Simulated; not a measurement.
# Excited configurations of V

How tightly is the outer electron of V held in higher orbitals? Ground state, ion and excited configurations are run in turn.

Program: a radial shooting solver on a logarithmic mesh, Libxc functionals. Level of theory: non-relativistic Kohn-Sham, TPSS, spin-polarised, spherical densities, point nucleus; open shells are filled with parallel spins first. These are calculated values, not measurements, unless marked.

3 further runs of the same task are left out: 3 that didn't finish.

## (1) What is computed

| Quantity | Value |
| --- | --- |
| element | vanadium (Z = 23) |
| charge | 0 |
| electrons | 23 |
| configuration | [Ar] 3d3 4s2 |

The outer shells:

V
```
[Ar] core
3d [↑ ][↑ ][↑ ][  ][  ]
4s [↑↓]
```

## (2) Ground configuration: [Ar] 3d3 4s2

Input:

```text
Z 23
configuration [Ar] 3d3 4s2
relativity non-relativistic
functional tpss,tpss
spin polarised
nucleus point
```

## (3) The ion: [Ar] 3d4

Input:

```text
Z 23
configuration [Ar] 3d4
relativity non-relativistic
functional tpss,tpss
spin polarised
nucleus point
```

## (4) Outer electron in 4p: [Ar] 3d4 4p1

Input:

```text
Z 23
configuration [Ar] 3d4 4p1
relativity non-relativistic
functional tpss,tpss
spin polarised
nucleus point
```

## (5) Outer electron in 4d: [Ar] 3d4 4d1

Input:

```text
Z 23
configuration [Ar] 3d4 4d1
relativity non-relativistic
functional tpss,tpss
spin polarised
nucleus point
```

## (6) Outer electron in 5s: [Ar] 3d4 5s1

Input:

```text
Z 23
configuration [Ar] 3d4 5s1
relativity non-relativistic
functional tpss,tpss
spin polarised
nucleus point
```

## (7) Outer electron in 5p: [Ar] 3d4 5p1

Input:

```text
Z 23
configuration [Ar] 3d4 5p1
relativity non-relativistic
functional tpss,tpss
spin polarised
nucleus point
```

## (8) Outer electron in 6d: [Ar] 3d4 6d1

Input:

```text
Z 23
configuration [Ar] 3d4 6d1
relativity non-relativistic
functional tpss,tpss
spin polarised
nucleus point
```

## (9) Outer electron in 6f: [Ar] 3d4 6f1

Input:

```text
Z 23
configuration [Ar] 3d4 6f1
relativity non-relativistic
functional tpss,tpss
spin polarised
nucleus point
```

## (10) Outer electron in 7d: [Ar] 3d4 7d1

Input:

```text
Z 23
configuration [Ar] 3d4 7d1
relativity non-relativistic
functional tpss,tpss
spin polarised
nucleus point
```

## (11) Outer electron in 7f: [Ar] 3d4 7f1

Input:

```text
Z 23
configuration [Ar] 3d4 7f1
relativity non-relativistic
functional tpss,tpss
spin polarised
nucleus point
```

What does the calculation give? Wanted: for each run, outer orbital; excitation; binding; n*; quantum defect; <r>.

**Answer**, as computed:

| outer orbital | excitation (eV) | binding (eV) | n* | quantum defect | <r> (bohr) |
| --- | --- | --- | --- | --- | --- |
| 4p | 1.728 | 3.733 | 1.909 | 2.091 | 4.840 |
| 4d | 3.857 | 1.603 | 2.913 | 1.087 | 10.44 |
| 5s | 3.082 | 2.378 | 2.392 | 2.608 | 9.096 |
| 5p | 3.708 | 1.753 | 2.786 | 2.214 | 11.65 |
| 6d | 4.765 | 0.696 | 4.423 | 1.577 | 30.85 |
| 6f | 4.982 | 0.479 | 5.332 | 0.668 | 43.32 |
| 7d | 4.969 | 0.492 | 5.259 | 1.741 | 44.90 |
| 7f | 5.097 | 0.364 | 6.112 | 0.888 | 62.30 |

In words: Binding is E(ion) − E, and n* = 1/√(2·binding) in atomic units. The Δ-SCF energy to the ion that was run is 5.461 eV (NIST's first ionisation energy, to the ion's ground state: 6.746 eV, measured). Mean quantum defects: p 2.15, d 1.47, s 2.61, f 0.78. They fall with l, since high-l orbitals stay out of the core. Self-interaction in the functional shifts them, so they are the method's values and not measured ones. Open shells are spherical and high-spin; term and fine-structure splittings are not resolved.

**Sources of the measured values.**

NIST reports: ionisation energy of V 6.74619 eV.

Cost: 10 timed runs behind this took 0.14 to 0.52 s of wall time each (median 0.28 s), on one thread (processor not recorded).
